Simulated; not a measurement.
# Nudged elastic band run: Mg$_{8}$AuO$_{8}$

Input:

```yaml
crystal:
  lattice:
    - [0.0, 4.2924, 4.2924]
    - [4.2924, 0.0, 4.2924]
    - [4.2924, 4.2924, 0.0]
  atoms:
    - { symbol: Mg, position: [-0.00238111, -0.00240427, -0.00222338] }
    - { symbol: O, position: [0.24984276, 0.24988481, 0.24957463] }
    - { symbol: Mg, position: [-0.00256955, -0.00259827, 0.5077873] }
    - { symbol: O, position: [0.24957584, 0.24961975, 0.75115131] }
    - { symbol: Mg, position: [-0.00240088, 0.5070826, -0.00223977] }
    - { symbol: O, position: [0.24981886, 0.75073828, 0.24954968] }
    - { symbol: Mg, position: [0.06457297, 0.47837822, 0.47870229] }
    - { symbol: O, position: [0.19258601, 0.76887856, 0.76974481] }
    - { symbol: Mg, position: [0.50717898, -0.00245034, -0.00226037] }
    - { symbol: O, position: [0.75079205, 0.24982958, 0.24951652] }
    - { symbol: Mg, position: [0.47829011, 0.06491886, 0.47857564] }
    - { symbol: O, position: [0.7688625, 0.19287017, 0.76960709] }
    - { symbol: Mg, position: [0.47924368, 0.4792051, 0.06237521] }
    - { symbol: O, position: [0.7698717, 0.76974995, 0.19072074] }
    - { symbol: Mg, position: [0.47819072, 0.47814773, 0.47847895] }
    - { symbol: O, position: [0.76876298, 0.76864867, 0.76950323] }
    - { symbol: Au, position: [0.62543218, 0.62590071, 0.62241031] }
magnetization:
  spin_polarized: true
basis:
  ecutwfc: 420.0
kpoints:
  mp_grid: { grid: [2, 2, 2] }
hamiltonian:
  xc: pbesol
  pseudopotentials: { kind: paw, paw: { folder: soft_1 } }
scf:
  occupations: { method: fermi_dirac, width: 0.05 }
  lower_state_search: "off"
neb:
  images: 5
  f_tol: 0.03
  initial_path: idpp
  max_iterations: 80
  spring: 10.0
  final_atoms:
    - { symbol: Mg, position: [0.00305221, 0.00283393, -0.00727637] }
    - { symbol: O, position: [0.23084585, 0.23085554, 0.30829261] }
    - { symbol: Mg, position: [0.00281627, 0.00261905, 0.50274588] }
    - { symbol: O, position: [0.23159762, 0.23161072, 0.73160162] }
    - { symbol: Mg, position: [-0.06299134, 0.52146691, 0.02161211] }
    - { symbol: O, position: [0.24982105, 0.75055896, 0.25075231] }
    - { symbol: Mg, position: [0.00300073, 0.49273004, 0.50292281] }
    - { symbol: O, position: [0.23099341, 0.80784886, 0.73099629] }
    - { symbol: Mg, position: [0.52186881, -0.06374285, 0.02178983] }
    - { symbol: O, position: [0.75081919, 0.249664, 0.25071245] }
    - { symbol: Mg, position: [0.49272069, 0.00286223, 0.50300246] }
    - { symbol: O, position: [0.80853969, 0.23077366, 0.73076696] }
    - { symbol: Mg, position: [0.52231959, 0.52205072, 0.02222369] }
    - { symbol: O, position: [0.75069913, 0.75039388, 0.25059137] }
    - { symbol: Mg, position: [0.52175422, 0.5215303, 0.43674081] }
    - { symbol: O, position: [0.75084471, 0.75054444, 0.74976629] }
    - { symbol: Au, position: [0.37636389, 0.37543694, 0.87603292] }
  order_check: true
```

Command:

```bash
$ dft run input.yaml --threads 2 --pin off --max-ram 5120MiB --backend cpu --events-out ev --progress --plain --runs-dir out
```

Output, in part (warnings, iteration lines):

```
NEB end point (image 0): max|allowed force component| = 2.022e-2 eV/Å (the criterion of neb.relax_end_points is 1.000e-2)
NEB end point (image 6): max|allowed force component| = 8.516e-3 eV/Å (the criterion of neb.relax_end_points is 1.000e-2)
NEB iter   1: max|band force component| = 1.650e1 eV/Å  barrier→ = 5.7264 eV  barrier← = 5.7266 eV  Δτ_max = 0.1450 Å  (81 SCF iters)
NEB iter   2: max|band force component| = 2.422e0 eV/Å  barrier→ = 1.9488 eV  barrier← = 1.9490 eV  Δτ_max = 0.0845 Å  (50 SCF iters)
NEB iter   3: max|band force component| = 4.779e-1 eV/Å  barrier→ = 1.3088 eV  barrier← = 1.3090 eV  CI = image 3  Δτ_max = 0.0480 Å  (40 SCF iters)
NEB iter   4: max|band force component| = 2.674e-1 eV/Å  barrier→ = 1.2074 eV  barrier← = 1.2076 eV  CI = image 3  Δτ_max = 0.0137 Å  (38 SCF iters)
NEB iter   5: max|band force component| = 1.438e-1 eV/Å  barrier→ = 1.1994 eV  barrier← = 1.1996 eV  CI = image 3  Δτ_max = 0.0373 Å  (35 SCF iters)
NEB iter   6: max|band force component| = 3.169e-1 eV/Å  barrier→ = 1.1825 eV  barrier← = 1.1827 eV  CI = image 3  Δτ_max = 0.0187 Å  (40 SCF iters)
NEB iter   7: max|band force component| = 4.284e-1 eV/Å  barrier→ = 1.1678 eV  barrier← = 1.1680 eV  CI = image 3  Δτ_max = 0.0187 Å  (36 SCF iters)
NEB iter   8: max|band force component| = 5.302e-1 eV/Å  barrier→ = 1.1496 eV  barrier← = 1.1498 eV  CI = image 3  Δτ_max = 0.0373 Å  (36 SCF iters)
[... lines left out ...]
NEB iter  80: max|band force component| = 8.487e-1 eV/Å  barrier→ = 0.0939 eV  barrier← = 0.0942 eV  CI = image 3  Δτ_max = 0.1002 Å  (41 SCF iters)
Error: NEB band did not converge after 80 iterations: max|band force component| = 8.49e-1 eV/Å (threshold 3.0e-2); raise `neb.max_iterations` in a new run, which can start from the last band evaluated (`neb.initial_path`, with `crystal.atoms` and `neb.final_atoms` set to its first and last images), …
```

It did not converge within its limit. The band didn't meet its force threshold, so its energies are provisional: the largest band force was still 0.85 eV/Å, and over the last iterations the top stayed at 0.09 eV. Neighbouring images lie up to 1.7 Å apart, so the band is torn or far too coarse. Inner images lie below an end point, which means an intermediate or an end that isn't the lowest structure nearby. Limits of this set-up: coarse k mesh, PAW files made for another functional, a small cell, in which the defect meets its images.

Final band (atoms are numbered from 1 in the order of the input):

```tsv
image	path coordinate (Å)	energy (eV)	O2–Mg13 (Å)	O4–Mg15 (Å)	Mg5–O8 (Å)
0	0.00	0.000	1.99	1.98	1.97
1	1.56	-0.082	2.08	1.85	2.05
2	3.12	-0.345	2.59	1.85	1.97
3	4.69	0.094	3.05	1.85	2.07
4	6.43	-0.448	3.29	1.89	1.87
5	8.18	-0.015	3.41	2.04	2.19
6	9.93	0.000	2.50	2.49	2.49
```

The run took 17 min on 2 threads of Intel(R) Xeon(R) Platinum 8488C (Sapphire Rapids) (shared host), peak memory 1.2 GiB.
